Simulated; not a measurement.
**Li2MgH2N2: gradients and densities at the nuclei**

Aim: the electric field gradients, contact densities and, where there is spin, contact fields at the nuclei of Li2MgH2N2, and how far they depend on positions and on the level of theory. The cell is a computed entry of the Materials Project. Planned: a single point, then r2SCAN, then a check of method with width.

Method: DFT, PBE, plane-wave PAW, default files, scalar-relativistic, as far as a step names no other.

### 1 The system as given

Symmetry: Pbcn, No. 60, orthorhombic system. Conventional cell: a = 5.137 Å, b = 9.768 Å, c = 5.236 Å, α = 90.00°, β = 90.00°, γ = 90.00°. Li (site symmetry 2) is surrounded by 4 N at 2.06 to 2.17 Å and 2 H at 2.29 Å. Li (site symmetry 2) is surrounded by 4 H at 2.12 to 2.36 Å and 4 N at 2.16 to 2.32 Å and 1 Li at 2.37 Å. Mg (site symmetry 2) is surrounded by 4 N at 2.11 to 2.12 Å. H (site symmetry 1) has 1 N at 1.03 Å as nearest neighbours. Around N (site symmetry 1) lie 1 H at 1.03 Å.

Structure file:

```cif
data_structure
_symmetry_space_group_name_H-M 'P 1'
_symmetry_Int_Tables_number 1
_cell_length_a 5.1368
_cell_length_b 9.7679
_cell_length_c 5.2360
_cell_angle_alpha 90.000
_cell_angle_beta 90.000
_cell_angle_gamma 90.000
_cell_volume 262.72
loop_
_atom_site_label
_atom_site_type_symbol
_atom_site_fract_x
_atom_site_fract_y
_atom_site_fract_z
_atom_site_occupancy
Li1 Li 0.00000 0.25425 0.25000 1
Li2 Li 0.50000 0.24575 0.75000 1
Li3 Li 0.00000 0.74575 0.75000 1
Li4 Li 0.50000 0.75425 0.25000 1
Li5 Li 0.50000 0.51188 0.25000 1
Li6 Li 0.00000 0.98812 0.75000 1
Li7 Li 0.50000 0.48812 0.75000 1
Li8 Li 0.00000 0.01188 0.25000 1
Mg1 Mg 0.50000 0.23867 0.25000 1
Mg2 Mg 0.00000 0.26133 0.75000 1
Mg3 Mg 0.50000 0.76133 0.75000 1
Mg4 Mg 0.00000 0.73867 0.25000 1
H1 H 0.83316 0.44308 0.44989 1
H2 H 0.66684 0.05692 0.94989 1
H3 H 0.83316 0.55692 0.94989 1
H4 H 0.66684 0.94308 0.44989 1
H5 H 0.33316 0.94308 0.05011 1
H6 H 0.16684 0.55692 0.55011 1
H7 H 0.33316 0.05692 0.55011 1
H8 H 0.16684 0.44308 0.05011 1
N1 N 0.72811 0.35735 0.50275 1
N2 N 0.77189 0.14265 0.00275 1
N3 N 0.72811 0.64265 0.00275 1
N4 N 0.77189 0.85735 0.50275 1
N5 N 0.22811 0.85735 0.99725 1
N6 N 0.27189 0.64265 0.49725 1
N7 N 0.22811 0.14265 0.49725 1
N8 N 0.27189 0.35735 0.99725 1
```

### 2 Single point at the given positions

Contents of input.yaml:

```yaml
crystal:
  lattice:
    - [5.136781, 0.0, 0.0]
    - [0.0, 9.767938, 0.0]
    - [0.0, 0.0, 5.236011]
  atoms:
    - { symbol: Li, position: [0.0, 0.254254, 0.25] }
    - { symbol: Li, position: [0.5, 0.245746, 0.75] }
    - { symbol: Li, position: [0.0, 0.745746, 0.75] }
    - { symbol: Li, position: [0.5, 0.754254, 0.25] }
    - { symbol: Li, position: [0.5, 0.511876, 0.25] }
    - { symbol: Li, position: [0.0, 0.988124, 0.75] }
    - { symbol: Li, position: [0.5, 0.488124, 0.75] }
    - { symbol: Li, position: [0.0, 0.011876, 0.25] }
    - { symbol: Mg, position: [0.5, 0.238666, 0.25] }
    - { symbol: Mg, position: [0.0, 0.261334, 0.75] }
    - { symbol: Mg, position: [0.5, 0.761334, 0.75] }
    - { symbol: Mg, position: [0.0, 0.738666, 0.25] }
    - { symbol: H, position: [0.833162, 0.443078, 0.449894] }
    - { symbol: H, position: [0.666838, 0.056922, 0.949894] }
    - { symbol: H, position: [0.833162, 0.556922, 0.949894] }
    - { symbol: H, position: [0.666838, 0.943078, 0.449894] }
    - { symbol: H, position: [0.333162, 0.943078, 0.050106] }
    - { symbol: H, position: [0.166838, 0.556922, 0.550106] }
    - { symbol: H, position: [0.333162, 0.056922, 0.550106] }
    - { symbol: H, position: [0.166838, 0.443078, 0.050106] }
    - { symbol: "N", position: [0.728105, 0.357347, 0.502753] }
    - { symbol: "N", position: [0.771895, 0.142653, 0.002753] }
    - { symbol: "N", position: [0.728105, 0.642653, 0.002753] }
    - { symbol: "N", position: [0.771895, 0.857347, 0.502753] }
    - { symbol: "N", position: [0.228105, 0.857347, 0.997247] }
    - { symbol: "N", position: [0.271895, 0.642653, 0.497247] }
    - { symbol: "N", position: [0.228105, 0.142653, 0.497247] }
    - { symbol: "N", position: [0.271895, 0.357347, 0.997247] }
kpoints:
  mp_grid: { grid: [4, 2, 4] }
scf:
  occupations: { method: fermi_dirac, width: 0.02 }
hamiltonian:
  xc: pbe
  pseudopotentials: { kind: paw }
output:
  forces: true
  stress: true
  populations: true
  efg:
    quadrupole_moments_barn: { Li: -0.0401, Mg: 0.1994, H: 0.00285783, "N": 0.02044 }
    contact_densities: true
```

Run with:

```sh
dft run input.yaml --threads 1 --pin off --max-ram 2560MiB --backend cpu --events-out ev --progress --plain --runs-dir out
```

The program printed:

```text
Warning: RAYON_NUM_THREADS=1 ignored (pool sized by the plan → 1); use --threads N
Engine: dft, aarch64-unknown-linux-gnu
Pseudopotentials: kind: paw
Pseudopotential: Li, paw, valence charge 3, recommended cutoff 420 eV (normal), Li.paw
Pseudopotential: Mg, paw, valence charge 10, recommended cutoff 420 eV (normal), Mg.paw
Pseudopotential: H, paw, valence charge 1, recommended cutoff 420 eV (normal), H.paw
Pseudopotential: N, paw, valence charge 5, recommended cutoff 420 eV (normal), N.paw
Functional definition: PBE
  parameter kappa = 0.804
  parameter beta = 0.06672455060314922
  exchange = pbe_x(kappa = kappa, mu = beta*pi^2/3)
  correlation = pbe_c(beta = beta)
Crystal: 28 atoms, lattice volume = 262.721 Å³
Basis set: ecut = 420 eV, 5181 PW (Γ), exchange–correlation on 72×144×72 points (8 copies of the dense FFT grid, shifted against one another)
Bands: 84, of which v1, the nominal top of the filled ones, is band 56 counted from 1 (55 counted from 0)
Symmetry: 8 space group operations
Space group: Pbcn (ITA 60), of the structure as read, at distance tolerance 6.4e-5 Å
k-points: 18 of 32
Non-local potential: Li, projectors of the file, l = 0: 3, l = 1: 2, l = 2: 1
Non-local potential: Mg, projectors of the file, l = 0: 3, l = 1: 2, l = 2: 1
Non-local potential: H, projectors of the file, l = 0: 2, l = 1: 1
Non-local potential: N, projectors of the file, l = 0: 2, l = 1: 2, l = 2: 1
PAW form: soft (Blöchl's): semilocal exchange-correlation on the pseudo side does not see the compensation charge
PAW one-centre angular grid: Li, 110 points (default); XC on 64 Gauss nodes
PAW one-centre angular grid: Mg, 110 points (default); XC on 64 Gauss nodes
PAW one-centre angular grid: H, 110 points (default); XC on 64 Gauss nodes
PAW one-centre angular grid: N, 110 points (default); XC on 64 Gauss nodes
Initial density: superposition of atomic densities (neutral atoms: chi_scale 0, normalization atom), corrected by the library's trained network
Initial wavefunctions: pseudopotential atomic-orbital guess
Functional: x = pbe(κ = 0.804, μ = 0.2195149727645171), c = pbe(β = 0.06672455060314922)
SCF iter   1: F=—  HF=-12548.083922 eV  |F-HF|=—  |Δ(HF+E_count)|=         —  Δρ=1.80e-3  dr2=9.73e-3  ethr=1.77e-3  ⟨swp⟩=6.1  Hψ=6499  notcnv=0  defer=177
preconditioner: auto → Resta (q_TF=auto, 2.367 Å⁻¹)  ε∞=3.0  [insulator: Δε(μ)=2.324 eV  Ē_g=13.065 eV  σ=0.020 eV  W_gap=1.00  n_scr=54 (ndim 8)  ℏωp=18.3 eV  f_vac=0.003  D(μ)=0.00/eV (n_scr^D=0)  ε∞_Penn≈3.0]
SCF iter   2: F=—  HF=-12548.080046 eV  |F-HF|=—  |Δ(HF+E_count)|=   3.88e-3  Δρ=9.09e-4  dr2=2.68e-3  ethr=8.69e-6  ⟨swp⟩=2.2  Hψ=2251  notcnv=0  defer=384
SCF iter   3: F=—  HF=-12548.080379 eV  |F-HF|=—  |Δ(HF+E_count)|=   3.33e-4  Δρ=1.30e-4  dr2=4.31e-5  ethr=2.39e-6  ⟨swp⟩=2.2  Hψ=1757  notcnv=0  defer=384
SCF iter   4: F=—  HF=-12548.080611 eV  |F-HF|=—  |Δ(HF+E_count)|=   2.32e-4  Δρ=4.56e-5  dr2=5.71e-6  ethr=3.85e-8  ⟨swp⟩=2.0  Hψ=1925  notcnv=0  defer=384
SCF iter   5: F=—  HF=-12548.080617 eV  |F-HF|=—  |Δ(HF+E_count)|=   5.74e-6  Δρ=8.91e-6  dr2=2.18e-7  ethr=5.10e-9  ⟨swp⟩=2.1  Hψ=1635  notcnv=0  defer=384
SCF iter   6: F=-12548.080617 eV  HF=-12548.080617 eV  |F-HF|=2.37e-8  |Δ(HF+E_count)|=   2.58e-7  Δρ=2.43e-6  dr2=1.92e-8  ethr=8.93e-11  ⟨swp⟩=12.5  Hψ=8214  notcnv=0
SCF 1 converged in 6 iterations: F = -12548.080617 eV  dr2 = 1.92e-8
SCF converged after 6 iterations
Free energy (F): -12548.080617 eV
Harris-Foulkes:  -12548.080617 eV  (|F-HF|=2.37e-8)
Internal energy: -12548.080617 eV  (E = F + TS)
E sigma→0 (E₀):  -12548.080617 eV
Fermi energy:    4.568793 eV
--- Per-component energies (eV) ---
  E_band       = -2197.038475
  E_kinetic    = 1649.237781
  E_local      = -10267.665830  (includes V_loc(G=0)·N_el)
  E_nonlocal   = 491.644626
  E_hartree    = 3635.687586
  E_xc         = -764.694449
  E_vxc        = -977.288295  (∫ρ·V_xc dr)
  E_paw        = -2356.846248  (= ΣΔE_a)
  E_vpaw       = -364.332399  (= ΣTr[D̂ρ^β])
  E_aug_tail   = -0.009645  (compensation charges beyond the density's cutoff)
  E_ewald      = -4935.434437
  E_smearing   = -0.000000  (= −TS)
  E_closure    = 0.000000  (closes the sum)
  Σ components = -12548.080617   (vs F -12548.080617, Δ=0.00e0)
--- Forces (eV/Å), atoms counted from 1 ---
  atom   1  Li     0.00000000    -0.03024160     0.00000000
  atom   2  Li     0.00000000     0.03024160     0.00000000
  atom   3  Li     0.00000000     0.03024160     0.00000000
  atom   4  Li    -0.00000000    -0.03024160     0.00000000
  atom   5  Li    -0.00000000     0.05250534     0.00000000
  atom   6  Li     0.00000000    -0.05250534     0.00000000
  atom   7  Li     0.00000000    -0.05250534    -0.00000000
  atom   8  Li     0.00000000     0.05250534     0.00000000
  atom   9  Mg    -0.00000000     0.00018182    -0.00000000
  atom  10  Mg    -0.00000000    -0.00018182     0.00000000
  atom  11  Mg     0.00000000    -0.00018182    -0.00000000
  atom  12  Mg     0.00000000     0.00018182     0.00000000
  atom  13  H      0.00911426    -0.02210235     0.00260412
  atom  14  H     -0.00911426     0.02210235     0.00260412
  atom  15  H      0.00911426     0.02210235     0.00260412
  atom  16  H     -0.00911426    -0.02210235     0.00260412
  atom  17  H      0.00911426    -0.02210235    -0.00260412
  atom  18  H     -0.00911426     0.02210235    -0.00260412
  atom  19  H      0.00911426     0.02210235    -0.00260412
  atom  20  H     -0.00911426    -0.02210235    -0.00260412
  atom  21  N     -0.03810193     0.09409795     0.03025581
  atom  22  N      0.03810193    -0.09409795     0.03025581
  atom  23  N     -0.03810193    -0.09409795     0.03025581
  atom  24  N      0.03810193     0.09409795     0.03025581
  atom  25  N     -0.03810193     0.09409795    -0.03025581
  atom  26  N      0.03810193    -0.09409795    -0.03025581
  atom  27  N     -0.03810193    -0.09409795    -0.03025581
  atom  28  N      0.03810193     0.09409795    -0.03025581
  max |Σ_I F_I| component: 4.16e-17 eV/Å
--- Stress (GPa, compression-positive) ---
       -0.595951       0.000000       0.000000
        0.000000      -0.651748       0.000000
        0.000000       0.000000      -0.624368
  P = ⅓ Tr σ = -0.6240 GPa (-6.240 kbar)
--- PAW observables at the nuclei: V_zz in 10²¹ V/m², potentials from the cell's mean, atoms counted from 1 ---
  atom   1  Li V_zz =    -0.101642   η = 0.5063   by run symmetry: allowed   C_q = +0.0986 MHz
            electrostatic potential = -166.408972 V   contact ρ = 94.657186 e/Å³
  atom   2  Li V_zz =    -0.101642   η = 0.5063   by run symmetry: allowed   C_q = +0.0986 MHz
            electrostatic potential = -166.408972 V   contact ρ = 94.657186 e/Å³
  atom   3  Li V_zz =    -0.101642   η = 0.5063   by run symmetry: allowed   C_q = +0.0986 MHz
            electrostatic potential = -166.408972 V   contact ρ = 94.657186 e/Å³
  atom   4  Li V_zz =    -0.101642   η = 0.5063   by run symmetry: allowed   C_q = +0.0986 MHz
            electrostatic potential = -166.408972 V   contact ρ = 94.657186 e/Å³
  atom   5  Li V_zz =    +0.163818   η = 0.4519   by run symmetry: allowed   C_q = -0.1588 MHz
            electrostatic potential = -166.028902 V   contact ρ = 94.558270 e/Å³
  atom   6  Li V_zz =    +0.163818   η = 0.4519   by run symmetry: allowed   C_q = -0.1588 MHz
            electrostatic potential = -166.028902 V   contact ρ = 94.558270 e/Å³
  atom   7  Li V_zz =    +0.163818   η = 0.4519   by run symmetry: allowed   C_q = -0.1588 MHz
            electrostatic potential = -166.028902 V   contact ρ = 94.558270 e/Å³
  atom   8  Li V_zz =    +0.163818   η = 0.4519   by run symmetry: allowed   C_q = -0.1588 MHz
            electrostatic potential = -166.028902 V   contact ρ = 94.558270 e/Å³
  atom   9  Mg V_zz =    -1.229150   η = 0.7137   by run symmetry: allowed   C_q = -5.9263 MHz
            electrostatic potential = -1099.373260 V   contact ρ = 7798.244712 e/Å³
  atom  10  Mg V_zz =    -1.229150   η = 0.7137   by run symmetry: allowed   C_q = -5.9263 MHz
            electrostatic potential = -1099.373260 V   contact ρ = 7798.244712 e/Å³
  atom  11  Mg V_zz =    -1.229150   η = 0.7137   by run symmetry: allowed   C_q = -5.9263 MHz
            electrostatic potential = -1099.373260 V   contact ρ = 7798.244712 e/Å³
  atom  12  Mg V_zz =    -1.229150   η = 0.7137   by run symmetry: allowed   C_q = -5.9263 MHz
            electrostatic potential = -1099.373260 V   contact ρ = 7798.244712 e/Å³
  atom  13  H  V_zz =    +3.625098   η = 0.0330   by run symmetry: allowed   C_q = +0.2505 MHz
            electrostatic potential = -37.128871 V   contact ρ = 3.137104 e/Å³
  atom  14  H  V_zz =    +3.625098   η = 0.0330   by run symmetry: allowed   C_q = +0.2505 MHz
            electrostatic potential = -37.128871 V   contact ρ = 3.137104 e/Å³
  atom  15  H  V_zz =    +3.625098   η = 0.0330   by run symmetry: allowed   C_q = +0.2505 MHz
            electrostatic potential = -37.128871 V   contact ρ = 3.137104 e/Å³
  atom  16  H  V_zz =    +3.625098   η = 0.0330   by run symmetry: allowed   C_q = +0.2505 MHz
            electrostatic potential = -37.128871 V   contact ρ = 3.137104 e/Å³
  atom  17  H  V_zz =    +3.625098   η = 0.0330   by run symmetry: allowed   C_q = +0.2505 MHz
            electrostatic potential = -37.128871 V   contact ρ = 3.137104 e/Å³
  atom  18  H  V_zz =    +3.625098   η = 0.0330   by run symmetry: allowed   C_q = +0.2505 MHz
            electrostatic potential = -37.128871 V   contact ρ = 3.137104 e/Å³
  atom  19  H  V_zz =    +3.625098   η = 0.0330   by run symmetry: allowed   C_q = +0.2505 MHz
            electrostatic potential = -37.128871 V   contact ρ = 3.137104 e/Å³
  atom  20  H  V_zz =    +3.625098   η = 0.0330   by run symmetry: allowed   C_q = +0.2505 MHz
            electrostatic potential = -37.128871 V   contact ρ = 3.137104 e/Å³
  atom  21  N  V_zz =    +5.517398   η = 0.1740   by run symmetry: allowed   C_q = +2.7269 MHz
            electrostatic potential = -510.686313 V   contact ρ = 1413.216096 e/Å³
  atom  22  N  V_zz =    +5.517398   η = 0.1740   by run symmetry: allowed   C_q = +2.7269 MHz
            electrostatic potential = -510.686313 V   contact ρ = 1413.216096 e/Å³
  atom  23  N  V_zz =    +5.517398   η = 0.1740   by run symmetry: allowed   C_q = +2.7269 MHz
            electrostatic potential = -510.686313 V   contact ρ = 1413.216096 e/Å³
  atom  24  N  V_zz =    +5.517398   η = 0.1740   by run symmetry: allowed   C_q = +2.7269 MHz
            electrostatic potential = -510.686313 V   contact ρ = 1413.216096 e/Å³
  atom  25  N  V_zz =    +5.517398   η = 0.1740   by run symmetry: allowed   C_q = +2.7269 MHz
            electrostatic potential = -510.686313 V   contact ρ = 1413.216096 e/Å³
  atom  26  N  V_zz =    +5.517398   η = 0.1740   by run symmetry: allowed   C_q = +2.7269 MHz
            electrostatic potential = -510.686313 V   contact ρ = 1413.216096 e/Å³
  atom  27  N  V_zz =    +5.517398   η = 0.1740   by run symmetry: allowed   C_q = +2.7269 MHz
            electrostatic potential = -510.686313 V   contact ρ = 1413.216096 e/Å³
  atom  28  N  V_zz =    +5.517398   η = 0.1740   by run symmetry: allowed   C_q = +2.7269 MHz
            electrostatic potential = -510.686313 V   contact ρ = 1413.216096 e/Å³
--- Band table (eV; the first three rows and the last of 18) ---
  k-point 0: bands = ["-69.8277", "-69.8277", "-69.8275", "-69.8275", "-40.7955", "-40.7952", "-40.7635", "-40.7634", "-40.5084", "-40.5082", "-40.5060", "-40.5058", "-36.6051", "-36.6050", "-36.6041", "-36.6041", "-36.5991", "-36.5991", "-36.5972", "-36.5972", "-36.5584", "-36.5584", "-36.5567", "-36.5567", "-10.6527", "-10.2846", "-10.2664", "-10.0544", "-10.0150", "-9.9792", "-9.9736", "-9.8707", "-1.7905", "-1.3867", "-1.1279", "-0.9992", "-0.8105", "-0.8031", "-0.5923", "-0.4565", "0.6569", "0.8524", "1.7062", "1.8265", "1.8926", "1.9558", "2.0864", "2.3428", "2.3845", "2.3855", "2.4041", "2.4272", "2.6456", "2.9510", "3.1982", "3.4077", "5.7298", "7.0076", "7.0513", "7.1755", "7.1843", "8.3269", "9.0103", "9.1977", "10.5334", "10.5883", "10.6543", "11.5349", "11.5753", "12.1288", "12.2032", "12.3980", "12.7180", "13.4726", "13.6023", "13.6427", "13.7595", "13.8310", "13.8775", "13.9434", "13.9547", "14.0584", "14.1328", "14.2168"]
  k-point 1: bands = ["-69.8277", "-69.8277", "-69.8275", "-69.8275", "-40.7908", "-40.7906", "-40.7682", "-40.7680", "-40.5081", "-40.5080", "-40.5065", "-40.5062", "-36.6049", "-36.6049", "-36.6043", "-36.6043", "-36.5986", "-36.5986", "-36.5972", "-36.5972", "-36.5581", "-36.5581", "-36.5569", "-36.5569", "-10.5714", "-10.2445", "-10.2242", "-10.1497", "-10.0506", "-10.0178", "-9.9552", "-9.8815", "-1.6747", "-1.4061", "-1.1813", "-1.0415", "-0.9963", "-0.9907", "-0.5460", "-0.4457", "0.8940", "0.9930", "1.3676", "1.8102", "1.8442", "1.8883", "1.9770", "2.3368", "2.4426", "2.4977", "2.5276", "2.5577", "2.6610", "2.8398", "2.8492", "3.0846", "6.4827", "7.2366", "7.5262", "7.6701", "7.8522", "8.9245", "9.2574", "9.2935", "10.1105", "10.7256", "10.7274", "11.6406", "11.7568", "11.8560", "12.2505", "12.6243", "12.7130", "12.8863", "12.9383", "13.3108", "13.3226", "13.4845", "13.6072", "13.8178", "13.8302", "13.8743", "14.1839", "14.2005"]
  k-point 2: bands = ["-69.8276", "-69.8276", "-69.8276", "-69.8276", "-40.7795", "-40.7795", "-40.7793", "-40.7793", "-40.5074", "-40.5074", "-40.5072", "-40.5072", "-36.6046", "-36.6046", "-36.6046", "-36.6046", "-36.5977", "-36.5977", "-36.5977", "-36.5977", "-36.5575", "-36.5575", "-36.5575", "-36.5575", "-10.3671", "-10.3671", "-10.1599", "-10.1599", "-10.1047", "-10.1047", "-9.9150", "-9.9150", "-1.3679", "-1.3679", "-1.3578", "-1.3578", "-1.0787", "-1.0787", "-0.4663", "-0.4663", "1.0884", "1.0884", "1.4079", "1.4079", "1.8517", "1.8517", "2.2081", "2.2081", "2.2792", "2.2792", "2.6323", "2.6323", "2.7350", "2.7350", "2.8633", "2.8633", "7.3194", "7.3194", "8.3986", "8.3986", "8.6446", "8.6446", "9.8560", "9.8560", "10.6954", "10.6954", "11.0877", "11.0877", "11.4675", "11.4675", "11.7867", "11.7867", "12.0346", "12.0346", "12.8513", "12.8513", "13.2279", "13.2279", "13.7230", "13.7230", "13.8289", "13.8289", "13.9446", "13.9446"]
  k-point 17: bands = ["-69.8276", "-69.8276", "-69.8276", "-69.8276", "-40.7794", "-40.7794", "-40.7794", "-40.7794", "-40.5077", "-40.5077", "-40.5077", "-40.5077", "-36.6046", "-36.6046", "-36.6046", "-36.6046", "-36.5976", "-36.5976", "-36.5976", "-36.5976", "-36.5570", "-36.5570", "-36.5570", "-36.5570", "-10.1993", "-10.1993", "-10.1993", "-10.1993", "-10.0639", "-10.0639", "-10.0639", "-10.0639", "-1.5597", "-1.5597", "-1.5597", "-1.5597", "-0.9261", "-0.9261", "-0.9261", "-0.9261", "1.1939", "1.1939", "1.1939", "1.1939", "2.0522", "2.0522", "2.0522", "2.0522", "2.8418", "2.8418", "2.8418", "2.8418", "2.9226", "2.9226", "2.9226", "2.9226", "8.1720", "8.1720", "8.1720", "8.1720", "9.9649", "9.9649", "9.9649", "9.9649", "10.5796", "10.5796", "10.5796", "10.5796", "11.2996", "11.2996", "11.2996", "11.2996", "12.1142", "12.1142", "12.1142", "12.1142", "12.9046", "12.9046", "12.9046", "12.9046", "13.3795", "13.3795", "13.3795", "13.3795"]
--- Löwdin populations: 28 sites ---
  site symbol       q [e]
     0     Li      2.3350
     1     Li      2.3350
     2     Li      2.3350
     3     Li      2.3350
     4     Li      2.3136
     5     Li      2.3136
     6     Li      2.3136
     7     Li      2.3136
     8     Mg      8.5041
     9     Mg      8.5041
    10     Mg      8.5041
    11     Mg      8.5041
    12      H      0.7899
    13      H      0.7899
    14      H      0.7899
    15      H      0.7899
    16      H      0.7899
    17      H      0.7899
    18      H      0.7899
    19      H      0.7899
    20      N      6.4584
    21      N      6.4584
    22      N      6.4584
    23      N      6.4584
    24      N      6.4584
    25      N      6.4584
    26      N      6.4584
    27      N      6.4584
  spilling = 0.012514 (of n_electrons = 112.000000)
```

It took 41 s on 1 thread of an Arm CPU, shared host; peak memory 0.65 GiB.

At the end: gap on the mesh 2.32 eV, largest force 0.106 eV/Å, pressure -0.6 GPa.

The printed gradients, by site:

| site | atoms | first shell | V_zz (10²¹ V/m²) | η | C_Q (MHz) |
| --- | --- | --- | --- | --- | --- |
| Li1 | 1, 2, 3, 4 | 2 H at 2.29 Å, 4 N at 2.06–2.17 Å | -0.10 | 0.51 | 0.099 (⁷Li) |
| Li5 | 5, 6, 7, 8 | 4 H at 2.12–2.36 Å, 4 N at 2.16–2.32 Å | 0.16 | 0.45 | -0.159 (⁷Li) |
| Mg | 9, 10, 11, 12 | 2 H at 2.52 Å, 4 N at 2.11–2.12 Å | -1.23 | 0.71 | -5.93 (²⁵Mg) |
| H | 13, 14, 15, 16, … | 1 N at 1.03 Å | 3.63 | 0.03 | 0.251 (²H) |
| N | 21, 22, 23, 24, … | 1 H at 1.03 Å, 3 Li at 2.06–2.17 Å, 2 Mg at 2.11–2.12 Å; also 1 Li at 2.32 Å | 5.52 | 0.17 | 2.73 (¹⁴N) |

Conventions: |V_zz| ≥ |V_yy| ≥ |V_xx|, η = (V_xx − V_yy)/V_zz, C_Q = eQV_zz/h. Q values from Pyykkö, Mol. Phys. 116, 1328 (2018).

Direction of the V_zz axis (Cartesian unit vector):

```csv
site,atom,x,y,z
Li1,1,0.78,0.00,-0.62
Li5,5,0.83,0.00,0.56
Mg,9,0.81,0.00,-0.58
H,13,0.52,0.81,-0.27
N,21,0.51,0.82,-0.25
```

(Part 1 of 3 ends here.)
